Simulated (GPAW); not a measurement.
Runs of GPAW 26.7.0 on PbO (Litharge). Symmetry: P4/nmm, No. 129, tetragonal system. Conventional cell: a = 3.990 Å, b = 3.990 Å, c = 5.010 Å, α = 90.00°, β = 90.00°, γ = 90.00°. Around Pb (site symmetry 4mm) lie 4 O at 2.33 Å. O (site symmetry -4m2) has 4 Pb at 2.33 Å as nearest neighbours. 

```csv
task,level,potentials or basis,spin,cell,k mesh,cutoff (eV),maxiter,band path,band points,spin axis theta (degrees),spin axis phi (degrees),gap on the mesh (eV),pressure (GPa),relaxed volume (Å³/atom),largest force (eV/Å)
band structure,PBEsol,"PAW data sets generated in the run's folder for this functional, pw","SOC, no magnetisation",as given,4 × 4 × 4,800,150,"GXMGZRAZ,XR,MA",60,90,0,1.01,-1.6,-,(b)
single point,LDA,"the program's PAW data sets (release 1.2.1) made for this functional, pw",off,as given,6 × 6 × 5,600,120,-,-,-,-,(a),-6.6,-,0.67
relaxation of cell and atoms,PBEsol,"PAW data sets generated in the run's folder for this functional, pw",off,relaxed,4 × 4 × 4,800,150,-,-,-,-,1.20,0.0,20.05,0.01
band structure,optPBE-vdW,"GPAW PAW data sets (gpaw-data 1.2.1), pw","SOC, no magnetisation",as given,4 × 4 × 4,800,150,"GXMGZRAZ,XR,MA",80,90,0,1.12,-,-,0.21
relaxation of cell and atoms,PBEsol+D4,"PAW data sets generated in the run's folder for this functional, pw",off,relaxed,4 × 4 × 4,800,150,-,-,-,-,0.96,0.0,18.91,-
```

Alike in all rows: smearing fermi-dirac 0.05 eV.

Estimate the missing entries.

(a) 1.10; (b) 0.40.

Caveats: spin-orbit coupling is left out, which as a rule narrows the gap of such compounds by several tenths of an eV (some runs); spin-orbit coupling was added after a scalar SCF, so levels and gaps hold it while energy, forces, pressure and moments don't (some runs); this program's spin-orbit splittings come out too wide for heavy elements (some runs); the real-space grid changes only in steps as the cell moves (some runs); the cutoff is short for stress and forces, so pressures can be off by a GPa or more (some runs); an odd mesh through Γ misses points on the zone boundary, where band edges often lie (some runs); the PAW data sets were made with another functional, which shifts forces and pressure a little (some runs).

A k mesh can miss the band edges, and rows without SOC leave out spin-orbit coupling on Pb.

Runs at the PBE level aren't shown here.

Wall time of the runs with 4 atoms in the input: optPBE-vdW band structure, 88 s; LDA single point, 97 s; PBEsol+D4 cell relaxation, 3.2 min; PBEsol band structure, 3.5 min; PBEsol cell relaxation, 4.3 min. They ran on one thread of various AMD EPYC and Intel Xeon processors. This isn't a like-for-like benchmark. The hosts were shared with other jobs.
